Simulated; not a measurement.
**InP: restoring forces**

InP is deformed so: atom 1 (In) moved by (0.035, 0.035, 0.000) Å. What stress and forces result, by LAPW, PAW and all-electron datasets made for the crystal?

Method: DFT PBE, scalar-relativistic.

1 further run of the same task is left out (it didn't finish). Runs told in other sessions of the task aren't counted.

### Step 1. Starting point

The structure is cubic, space group Fm-3m (No. 225). The conventional cell has a = 5.710 Å, b = 5.710 Å, c = 5.710 Å, α = 90.00°, β = 90.00°, γ = 90.00°. Around In (site symmetry m-3m) lie 6 P at 2.85 to 2.86 Å. P (site symmetry m-3m) is surrounded by 6 In at 2.85 to 2.86 Å.

As a file:

```
In P
1.0
     0.00000    2.85500    2.85500
     2.85500    0.00000    2.85500
     2.85500    2.85500    0.00000
In P
1 1
Direct
  0.00000 0.00000 0.00000
  0.50000 0.50000 0.50000
```

Atoms are numbered in the order of the input: In1, P2.

### Step 2. The deformed structure

Space group Fm-3m before, Imm2 after.

### Step 3. All-electron LAPW

File input.yaml:

```yaml
crystal:
  lattice:
    - [0.0, 2.855, 2.855]
    - [2.855, 0.0, 2.855]
    - [2.855, 2.855, 0.0]
  atoms:
    - { symbol: In, position: [0.0, 0.0, 0.0123835377] }
    - { symbol: P, position: [0.5, 0.5, 0.5] }
kpoints:
  mp_grid: { grid: [11, 11, 11] }
scf:
  occupations: { method: fermi_dirac, width: 0.03 }
hamiltonian:
  xc: pbe
  pseudopotentials: { kind: all_electron, lapw: { basis_error: 0.00025 } }
output:
  forces: true
  stress: true
  eigenvalues: true
```

Launch:

```bash
dft run input.yaml --threads 1 --pin off --max-ram 2048MiB --backend cpu --events-out ev --progress --plain --runs-dir out
```

The program printed, cut to the lines that bear on the results:

```text
LAPW: plane waves up to 7.599 Å⁻¹, error target 2.5e-4 eV per atom; small_component_spin mean_spin; P in spheres of 1.230 Å, 13 of its electrons in bands, Dirac shells []; In in spheres of 1.590 Å, 21 of its electrons in bands, Dirac shells []
[...]
Pseudopotentials: kind: all_electron
Pseudopotential: In, LAPW, valence charge 21, Koelling and Harmon's equation, gaussian nucleus
Pseudopotential: P, LAPW, valence charge 13, Koelling and Harmon's equation, gaussian nucleus
Functional definition: PBE
[...]
Crystal: 2 atoms, lattice volume = 46.542 Å³
Basis set: ecut = 219.98953245756653 eV, 331 PW (Γ), exchange–correlation at level 2
Bands: 21, of which v1, the nominal top of the filled ones, is band 17 counted from 1 (16 counted from 0)
Symmetry: 4 space group operations
Space group: Imm2 (ITA 44), of the structure as read, at distance tolerance 3.6e-5 Å
k-points: 216 of 1331 (time reversal used)
[...]
SCF iter   1: F=—  HF=-169355.164689 eV  |F-HF|=—  |Δ(HF+E_count)|=         —  Δρ=2.82e-2  dr2=7.68e-1  ethr=2.26e-3  ⟨swp⟩=2.0  Hψ=30045  notcnv=0
[...]
the basis was enlarged: its passes take 187.4 KiB over the memory plan, 1 of 1 planned eigensolver slots
[...]
SCF iter   9: F=-169354.871795 eV  HF=-169354.871795 eV  |F-HF|=1.69e-8  |Δ(HF+E_count)|=   2.13e-8  Δρ=5.70e-6  dr2=2.41e-8  ethr=2.33e-10  ⟨swp⟩=3.0  Hψ=13416  notcnv=0
[...]
SCF converged after 9 iterations
Free energy (F): -169354.871795 eV
[...]
E sigma→0 (E₀):  -169354.870530 eV
Entropy (-TS):   -0.002531 eV (-1.265 meV/atom)
Fermi energy:    10.180512 eV
[...]
--- Forces (eV/Å), atoms counted from 1 ---
  atom   1  In    -0.03094489    -0.03094489     0.00000000
  atom   2  P      0.03094825     0.03094825     0.00000000
[...]
--- Stress (GPa, compression-positive) ---
       -5.280161      -0.003393       0.000000
       -0.003393      -5.280161       0.000000
        0.000000       0.000000      -5.383468
  P = ⅓ Tr σ = -5.3146 GPa (-53.146 kbar)
--- Band table (eV; the first three rows and the last of 216) ---
  k-point 0: bands = ["-157.6842", "-108.1721", "-108.1721", "-108.1720", "-104.8424", "-63.3262", "-63.3260", "-63.3256", "-3.9218", "-3.9211", "-3.9074", "-3.9074", "-3.9069", "-1.1682", "9.9785", "9.9803", "9.9840", "10.0348", "17.2305", "17.2310", "17.2646"]
[...]
```

Run time: 68 s. Hardware: 1 thread of Arm Neoverse V2, shared host; peak memory 0.58 GiB.

In short: pressure -5.31 GPa; no gap; largest force 0.044 eV/Å.

### Step 4. PAW on the default files

Changes to input.yaml since step 3:

```diff
@@ -14,3 +14,3 @@
   xc: pbe
-  pseudopotentials: { kind: all_electron, lapw: { basis_error: 0.00025 } }
+  pseudopotentials: { kind: paw }
 output:
@@ -19 +19,2 @@
   eigenvalues: true
+  efg: { contact_densities: true }
```

Launch:

```bash
dft run input.yaml --threads 1 --pin off --max-ram 2048MiB --backend cpu --events-out ev --progress --plain --runs-dir out
```

The program printed, cut to the lines that bear on the results:

```text
In: output.efg is read without spin–orbit coupling, which moves field gradients at and beside such atoms by some per cent and up to a factor of two; PAW files take it under magnetization.noncollinear and magnetization.spin_orbit
[...]
Pseudopotentials: kind: paw
Pseudopotential: In, paw, valence charge 13, recommended cutoff 420 eV (normal)
Pseudopotential: P, paw, valence charge 5, recommended cutoff 420 eV (normal)
[... 1 set-up line as earlier in the session ...]
[...]
Crystal: 2 atoms, lattice volume = 46.542 Å³
Basis set: ecut = 420 eV, 941 PW (Γ), exchange–correlation on 54×54×54 points (8 copies of the dense FFT grid, shifted against one another)
Bands: 13, of which v1, the nominal top of the filled ones, is band 9 counted from 1 (8 counted from 0)
[... 2 set-up lines as earlier in the session ...]
[...]
Fermi energy:    7.906934 eV
[...]
--- Forces (eV/Å), atoms counted from 1 ---
  atom   1  In    -0.03087981    -0.03087981     0.00000000
  atom   2  P      0.03088193     0.03088193     0.00000000
[...]
--- Stress (GPa, compression-positive) ---
       -5.287636      -0.003361      -0.000000
       -0.003361      -5.287636       0.000000
        0.000000       0.000000      -5.391184
  P = ⅓ Tr σ = -5.3222 GPa (-53.222 kbar)
--- PAW observables at the nuclei: V_zz in 10²¹ V/m², potentials from the cell's mean, atoms counted from 1 ---
  atom   1  In V_zz =    -0.149019   η = 0.0165   by run symmetry: allowed
            electrostatic potential = -7937.426253 V   contact ρ = 1133020.674603 e/Å³
  atom   2  P  V_zz =    -0.011469   η = 0.6528   by run symmetry: allowed
            electrostatic potential = -1495.954039 V   contact ρ = 16026.381599 e/Å³
--- Band table (eV; the first three rows and the last of 216) ---
  k-point 0: bands = ["-6.1925", "-6.1918", "-6.1783", "-6.1781", "-6.1777", "-3.4417", "7.7049", "7.7069", "7.7104", "7.7620", "14.9563", "14.9569", "14.9905"]
[...]
```

It took 13 s on 1 thread of Arm Neoverse V2, shared host; peak memory 0.47 GiB.

Read from it: pressure -5.32 GPa; no gap; largest force 0.044 eV/Å; Vzz In1 -0.15 (η = 0.02), P2 -0.01 (η = 0.65) (10²¹ V/m²).

### Step 5. All-electron PAW on datasets made for the crystal

Changes to input.yaml since step 4:

```diff
@@ -14,3 +14,3 @@
   xc: pbe
-  pseudopotentials: { kind: paw }
+  pseudopotentials: { kind: all_electron, datasets: crystal }
 output:
```

Launch:

```bash
dft run input.yaml --threads 1 --pin off --max-ram 2048MiB --backend cpu --events-out ev --progress --plain --runs-dir out
```

The program printed, cut to the lines that bear on the results:

```text
[...]
In: output.efg is read without spin–orbit coupling, which moves field gradients at and beside such atoms by some per cent and up to a factor of two; PAW files take it under magnetization.noncollinear and magnetization.spin_orbit
[...]
[... 1 set-up line as earlier in the session ...]
Pseudopotential: In, paw, valence charge 13, recommended cutoff 240 eV (normal), Koelling and Harmon's equation, gaussian nucleus
Pseudopotential: P, paw, valence charge 5, recommended cutoff 240 eV (normal), Koelling and Harmon's equation, gaussian nucleus
[... 1 set-up line as earlier in the session ...]
[...]
Crystal: 2 atoms, lattice volume = 46.542 Å³
Basis set: ecut = 240 eV, 411 PW (Γ), exchange–correlation on 48×48×48 points (8 copies of the dense FFT grid, shifted against one another)
Bands: 13, of which v1, the nominal top of the filled ones, is band 9 counted from 1 (8 counted from 0)
[... 1 set-up line as earlier in the session ...]
[...]
--- Forces (eV/Å), atoms counted from 1 ---
  atom   1  In    -0.03094483    -0.03094483     0.00000000
  atom   2  P      0.03093295     0.03093295     0.00000000
[...]
--- Stress (GPa, compression-positive) ---
       -5.278739      -0.003385       0.000000
       -0.003385      -5.278739       0.000000
        0.000000       0.000000      -5.382044
  P = ⅓ Tr σ = -5.3132 GPa (-53.132 kbar)
--- PAW observables at the nuclei: V_zz in 10²¹ V/m², potentials from the cell's mean, atoms counted from 1 ---
  atom   1  In V_zz =    -0.149204   η = 0.0092   by run symmetry: allowed
            electrostatic potential = -7937.334931 V   contact ρ = 1132961.765865 e/Å³
  atom   2  P  V_zz =    -0.011561   η = 0.6538   by run symmetry: allowed
            electrostatic potential = -1495.879172 V   contact ρ = 16039.339466 e/Å³
--- Band table (eV; the first three rows and the last of 216) ---
  k-point 0: bands = ["-3.9218", "-3.9212", "-3.9074", "-3.9073", "-3.9069", "-1.1683", "9.9785", "9.9803", "9.9839", "10.0348", "17.2304"]
[...]
```

Run time: 23 s. Hardware: 1 thread of Arm Neoverse V2, shared host; peak memory 0.63 GiB.

Read from it: pressure -5.31 GPa; no gap; largest force 0.044 eV/Å; Vzz In1 -0.15 (η = 0.01), P2 -0.01 (η = 0.65) (10²¹ V/m²).

### Step 6. Stress and forces compared

Stress (GPa, compression positive):

| method | xx | yy | zz | yz | xz | xy |
| --- | --- | --- | --- | --- | --- | --- |
| LAPW | -5.28 | -5.28 | -5.38 | 0.00 | 0.00 | 0.00 |
| PAW | -5.29 | -5.29 | -5.39 | 0.00 | 0.00 | 0.00 |
| crystal datasets | -5.28 | -5.28 | -5.38 | 0.00 | 0.00 | 0.00 |

Forces (eV/Å):

```csv
atom,LAPW x,LAPW y,LAPW z,PAW x,PAW y,PAW z,crystal datasets x,crystal datasets y,crystal datasets z
In1,-0.031,-0.031,0.000,-0.031,-0.031,0.000,-0.031,-0.031,0.000
P2,0.031,0.031,0.000,0.031,0.031,0.000,0.031,0.031,0.000
```

```
          method  pressure (GPa)  largest force (eV/Å)  Vzz In1 (10²¹ V/m²)  Vzz P2 (10²¹ V/m²)  SCF cycles, by the record's count  time
            LAPW           -5.31                 0.044                    –                   –                                  9  68 s
             PAW           -5.32                 0.044                -0.15               -0.01                                  7  13 s
crystal datasets           -5.31                 0.044                -0.15               -0.01                                  8  23 s
```

### Step 7. What came out

| quantity | value |
| --- | --- |
| pressure | LAPW -5.31, PAW -5.32, crystal datasets -5.31 GPa |
| largest shear or deviatoric stress (LAPW) | 0.07 GPa |
| force on In1 along the move | -0.044 eV/Å |

In words: In1 feels a force against its move, a stiffness of 0.88 eV/Å² with all periodic images moving together. No run of the undeformed cell stands beside it, so pressure and stress hold what the given cell had before the change, as far as its symmetry allows. PAW: stress within 0.01 GPa of LAPW, forces within 1 meV/Å. Crystal datasets: stress within 0.01 GPa of LAPW, forces within 1 meV/Å.
